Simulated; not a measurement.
# H₇InO₂Si₂: single points with varied inputs

Aim: run H₇InO₂Si₂ under a spread of inputs, and see what each costs and gives.

The runs use an electronic-structure code, Gaussian basis; the settings change from run to run.

## 1. The molecule

The geometry comes from an earlier relaxation with PBE0-D4 in a triple-zeta def2 set; it is a stationary point, not always the lowest conformer. In takes a core potential in def2 sets; no spin-orbit term is included.

SMILES `[SiH3][O][InH][O][SiH3]`, 12 atoms, charge 0, spin multiplicity 1.

Atoms are counted from 1 here; the program's logs count them from 0.

Bond lengths: Si1–O2 1.629 Å, Si1–H6 1.489 Å, Si1–H7 1.488 Å, Si1–H8 1.492 Å, O2–In3 1.969 Å, In3–O4 1.969 Å, In3–H9 1.681 Å, O4–Si5 1.629 Å, Si5–H10 1.488 Å, Si5–H11 1.489 Å, Si5–H12 1.492 Å. Angles: O2–Si1–H6 111.2°, O2–Si1–H7 109.1°, O2–Si1–H8 111.6°, H6–Si1–H7 108.6°, H6–Si1–H8 108.0°, H7–Si1–H8 108.3°, Si1–O2–In3 139.7°, O2–In3–O4 110.2°, O2–In3–H9 124.9°, O4–In3–H9 124.9°, In3–O4–Si5 139.6°, O4–Si5–H10 109.1°, O4–Si5–H11 111.2°, O4–Si5–H12 111.6°, H10–Si5–H11 108.6°, H10–Si5–H12 108.3°, H11–Si5–H12 108.0°.

## 2. r2SCAN50/def2-mTZVPP

Options: unrestricted orbitals, density fitting with def2-universal-jkfit.

in.yaml reads:

```yaml
crystal:
  periodic: [false, false, false]
  atoms:
    - {symbol: Si, position_ang: [-1.952488, 0.022493, 0.838901]}
    - {symbol: O, position_ang: [-0.643821, -0.354293, 1.733089]}
    - {symbol: In, position_ang: [1.283138, -0.688568, 1.506688]}
    - {symbol: O, position_ang: [1.831292, -0.280823, -0.339860]}
    - {symbol: Si, position_ang: [1.218371, 0.371654, -1.701026]}
    - {symbol: H, position_ang: [-2.114868, 1.498101, 0.718899]}
    - {symbol: H, position_ang: [-3.167316, -0.536841, 1.491779]}
    - {symbol: H, position_ang: [-1.857667, -0.544686, -0.537921]}
    - {symbol: H, position_ang: [2.312271, -1.242083, 2.715663]}
    - {symbol: H, position_ang: [2.320861, 0.993970, -2.483409]}
    - {symbol: H, position_ang: [0.562851, -0.664870, -2.546077]}
    - {symbol: H, position_ang: [0.207377, 1.425956, -1.396727]}
basis:
  gaussian: {orbitals: def2-mTZVPP, fitting: {mean_field: def2-universal-jkfit}}
magnetization: {spin_polarized: true, initial_magnetization: 0}
hamiltonian: {xc: {name: r2SCAN50}}
```

On the command line:

```bash
> dft run in.yaml --threads 2 --pin off --events-out ev --progress --plain --max-ram 32768MiB --backend cpu
```

What it wrote:

```text
Functional definition: r2SCAN50
  name "r2SCAN50"
  cite "Bursch, Neugebauer, Ehlert & Grimme, J. Chem. Phys. 156, 134105 (2022) doi:10.1063/5.0086040"
  cite "Furness, Kaplan, Ning, Perdew & Sun, J. Phys. Chem. Lett. 11, 8208 (2020) doi:10.1021/acs.jpclett.0c02405"
  cite "Furness, Kaplan, Ning, Perdew & Sun, J. Phys. Chem. Lett. 11, 9248 (2020) doi:10.1021/acs.jpclett.0c03077"
  parent r2scan
  parameter a = 0.5
  parameter k0 = 0.174
  parameter k1 = 0.065
  parameter a1 = 4.9479
  exchange = (1 - a)*r2scan_x(k0 = k0, k1 = k1, a1 = a1) + a*exact_x
  correlation = r2scan_c
754 factors; integrals over basis functions are off by at most 8.7e-1 eV
mean field evaluation 1: about -25127.6407 eV, gradient 5.1e1 eV
mean field evaluation 2: about -25116.4102 eV, gradient 7.4e1 eV
mean field evaluation 4: about -25136.6510 eV, gradient 3.3e-1 eV
mean field evaluation 8: about -25136.6521 eV, gradient 2.9e-2 eV
mean field -25136.65206378 eV, -923.7549251090 hartree, gradient 3.1e-5 eV, S^2 0.000000; 0 other end points of the search recorded, 0 dependent functions left out
reference -25136.65208070 eV, -923.7549257309 hartree; 36, 36 occupied and 137, 137 virtual orbitals, 754 factors
Total energy: -25136.65208070 eV, -923.7549257309 hartree
```

Run time: 12 s. Hardware: 2 threads, shared host; peak memory 0.63 GiB.

⟨S²⟩ 0.000.

## 3. B97/def2-TZVP

Options: charge -1, multiplicity 2, relativity set to scalar, high accuracy, the search for lower states set to light.

in.yaml, as its differences from that of step 2:

```diff
@@ -16,4 +16,8 @@
 basis:
-  gaussian: {orbitals: def2-mTZVPP, fitting: {mean_field: def2-universal-jkfit}}
-magnetization: {spin_polarized: true, initial_magnetization: 0}
-hamiltonian: {xc: {name: r2SCAN50}}
+  gaussian: {orbitals: def2-TZVP}
+total_charge: -1
+magnetization: {spin_polarized: true, initial_magnetization: 1}
+hamiltonian: {xc: {name: B97}, pseudopotentials: {relativity: scalar}}
+accuracy: high
+scf: {lower_state_search: light}
+output: {forces: true}
```

Launched as before.

What it wrote, shortened:

```text
Functional definition: B97
  name "B97"
  cite "Becke, J. Chem. Phys. 107, 8554 (1997) doi:10.1063/1.475007"
[...]
      + integral(e_c_pw_opposite_spin*poly(b97_u_opposite, cos0, cos1, cos2))
4407 factors; integrals over basis functions are off by at most 3.4e-8 eV
[...]
mean field -25171.54611686 eV, -925.0372579077 hartree, gradient 2.6e-8 eV, S^2 0.751831; 3 other end points of the search recorded, 0 dependent functions left out
[...]
reference -25171.54612171 eV, -925.0372580862 hartree; 37, 36 occupied and 191, 192 virtual orbitals, 4407 factors
Total energy: -25171.54612171 eV, -925.0372580862 hartree
Relativity: scalar
Atom 0 at    -1.952488     0.022493     0.838901 Å, force     1.157163    -0.320785     0.625557 eV/Å
Atom 1 at    -0.643821    -0.354293     1.733089 Å, force    -2.078949     0.444963    -0.306458 eV/Å
Atom 2 at     1.283138    -0.688568     1.506688 Å, force     1.070348    -0.580034     1.256293 eV/Å
Atom 3 at     1.831292    -0.280823    -0.339860 Å, force     0.071567     0.635226    -2.049066 eV/Å
Atom 4 at     1.218371     0.371654    -1.701026 Å, force     0.391720    -0.508789     1.191525 eV/Å
Atom 5 at    -2.114868     1.498101     0.718899 Å, force    -0.190164     0.092389    -0.077334 eV/Å
Atom 6 at    -3.167316    -0.536841     1.491779 Å, force    -0.219703     0.022412    -0.038948 eV/Å
Atom 7 at    -1.857667    -0.544686    -0.537921 Å, force    -0.193920     0.030104    -0.095612 eV/Å
Atom 8 at     2.312271    -1.242083     2.715663 Å, force     0.086487    -0.044838     0.101776 eV/Å
Atom 9 at     2.320861     0.993970    -2.483409 Å, force     0.011598     0.089164    -0.205634 eV/Å
Atom 10 at     0.562851    -0.664870    -2.546077 Å, force    -0.057856     0.040638    -0.213713 eV/Å
Atom 11 at     0.207377     1.425956    -1.396727 Å, force    -0.048292     0.099550    -0.188386 eV/Å
Dipole moment:    -0.209859     0.113205    -0.246268 e Å
```

It took 3.8 min on 2 threads, shared host; peak memory 2.8 GiB.

Largest force 2.148 eV/Å, ⟨S²⟩ 0.752.

## 4. RPBE/def2-SVP

Set apart from the defaults: a grid of angular degree 23, D3(BJ) with three-body dispersion, high accuracy.

in.yaml, as its differences from that of step 3:

```diff
@@ -16,8 +16,5 @@
 basis:
-  gaussian: {orbitals: def2-TZVP}
-total_charge: -1
-magnetization: {spin_polarized: true, initial_magnetization: 1}
-hamiltonian: {xc: {name: B97}, pseudopotentials: {relativity: scalar}}
+  gaussian: {orbitals: def2-SVP, final_grid: {core_spheres: 8, valence_spheres: 7, degree: 23}}
+hamiltonian: {xc: {name: RPBE}, dispersion: d3bjatm}
 accuracy: high
-scf: {lower_state_search: light}
 output: {forces: true}
```

Same command.

What it wrote, shortened:

```text
Functional definition: RPBE
  name "RPBE"
  cite "Hammer, Hansen & Nørskov, Phys. Rev. B 59, 7413 (1999) doi:10.1103/PhysRevB.59.7413"
  cite "Perdew, Burke & Ernzerhof, Phys. Rev. Lett. 77, 3865 (1996) doi:10.1103/PhysRevLett.77.3865"
[...]
2918 factors; integrals over basis functions are off by at most 6.1e-9 eV
[...]
mean field -25130.54404384 eV, -923.5304595166 hartree, gradient 2.5e-8 eV, S^2 0.000000; 0 other end points of the search recorded, 0 dependent functions left out
[...]
reference -25130.54404920 eV, -923.5304597134 hartree; 36, 36 occupied and 89, 89 virtual orbitals, 2918 factors
Total energy: -25132.18615140 eV, -923.5908058565 hartree
Atom 0 at    -1.952488     0.022493     0.838901 Å, force    -0.621047     0.211337    -0.591227 eV/Å
Atom 1 at    -0.643821    -0.354293     1.733089 Å, force     0.186346    -0.182063     0.976155 eV/Å
Atom 2 at     1.283138    -0.688568     1.506688 Å, force     0.316590    -0.170268     0.370483 eV/Å
Atom 3 at     1.831292    -0.280823    -0.339860 Å, force     0.887403    -0.392502     0.285252 eV/Å
Atom 4 at     1.218371     0.371654    -1.701026 Å, force    -0.450604     0.363600    -0.667149 eV/Å
Atom 5 at    -2.114868     1.498101     0.718899 Å, force    -0.067216     0.339394    -0.039686 eV/Å
Atom 6 at    -3.167316    -0.536841     1.491779 Å, force    -0.297119    -0.118887     0.134947 eV/Å
Atom 7 at    -1.857667    -0.544686    -0.537921 Å, force    -0.012209    -0.117512    -0.319684 eV/Å
Atom 8 at     2.312271    -1.242083     2.715663 Å, force     0.203577    -0.109390     0.239281 eV/Å
Atom 9 at     2.320861     0.993970    -2.483409 Å, force     0.240799     0.149426    -0.200918 eV/Å
Atom 10 at     0.562851    -0.664870    -2.546077 Å, force    -0.154127    -0.220670    -0.221065 eV/Å
Atom 11 at     0.207377     1.425956    -1.396727 Å, force    -0.232393     0.247534     0.033612 eV/Å
Dipole moment:     0.302463    -0.162779     0.355414 e Å
```

Run time: 8.5 s. Hardware: 2 threads, shared host; peak memory 0.4 GiB.

Largest force 1.011 eV/Å, dipole 2.37 D.

## 5. PBEsol/def2-TZVPP

This run has multiplicity 3, D3(BJ) with three-body dispersion.

in.yaml, as its differences from that of step 4:

```diff
@@ -16,5 +16,4 @@
 basis:
-  gaussian: {orbitals: def2-SVP, final_grid: {core_spheres: 8, valence_spheres: 7, degree: 23}}
-hamiltonian: {xc: {name: RPBE}, dispersion: d3bjatm}
-accuracy: high
-output: {forces: true}
+  gaussian: {orbitals: def2-TZVPP}
+magnetization: {spin_polarized: true, initial_magnetization: 2}
+hamiltonian: {xc: {name: PBEsol}, dispersion: d3bjatm}
```

The command is unchanged.

What it wrote, shortened:

```text
Functional definition: PBEsol
  name "PBEsol"
  cite "Perdew et al., Phys. Rev. Lett. 100, 136406 (2008) doi:10.1103/PhysRevLett.100.136406"
  cite "Perdew, Burke & Ernzerhof, Phys. Rev. Lett. 77, 3865 (1996) doi:10.1103/PhysRevLett.77.3865"
  parent pbesol
[...]
1679 factors; their error is unknown
[...]
mean field -25075.18431848 eV, -921.4960271338 hartree, gradient 5.3e-6 eV, S^2 2.003297; 10 other end points of the search recorded, 0 dependent functions left out
reference -25075.18438900 eV, -921.4960297254 hartree; 37, 35 occupied and 257, 259 virtual orbitals, 1679 factors
Total energy: -25075.32136981 eV, -921.5010636773 hartree
```

It took 86 s on 2 threads, shared host; peak memory 1.3 GiB.

⟨S²⟩ 2.003.

## 6. wPBEh/x2c-TZVPPall

in.yaml, as its differences from that of step 5:

```diff
@@ -16,4 +16,3 @@
 basis:
-  gaussian: {orbitals: def2-TZVPP}
-magnetization: {spin_polarized: true, initial_magnetization: 2}
-hamiltonian: {xc: {name: PBEsol}, dispersion: d3bjatm}
+  gaussian: {orbitals: x2c-TZVPPall}
+hamiltonian: {xc: {name: wPBEh}}
```

Launched as before.

What it wrote, shortened:

```text
Functional definition: wPBEh
  name "wPBEh"
  cite "Heyd, Scuseria & Ernzerhof, J. Chem. Phys. 118, 8207 (2003) doi:10.1063/1.1564060"
  cite "Krukau, Vydrov, Izmaylov & Scuseria, J. Chem. Phys. 125, 224106 (2006) doi:10.1063/1.2404663"
  cite "Heyd & Scuseria, J. Chem. Phys. 120, 7274 (2004) doi:10.1063/1.1668634"
  cite "Ernzerhof & Perdew, J. Chem. Phys. 109, 3313 (1998) doi:10.1063/1.476928"
  cite "Perdew, Burke & Ernzerhof, Phys. Rev. Lett. 77, 3865 (1996) doi:10.1103/PhysRevLett.77.3865"
  parent pbe
[...]
2001 factors; their error is unknown
143 factors; integrals over basis functions are off by at most 4.6e-7 eV
[...]
mean field -180014.98664616 eV, -6615.4287407058 hartree, gradient 3.0e-5 eV, S^2 0.000000; 0 other end points of the search recorded, 0 dependent functions left out
reference -180014.98670195 eV, -6615.4287427561 hartree; 50, 50 occupied and 254, 254 virtual orbitals, 2001 factors
Total energy: -180014.98670195 eV, -6615.4287427561 hartree
Relativity: scalar
```

Wall time 15 s (2 threads, shared host); peak memory 1 GiB.

(Continued in part 2 of 2.)
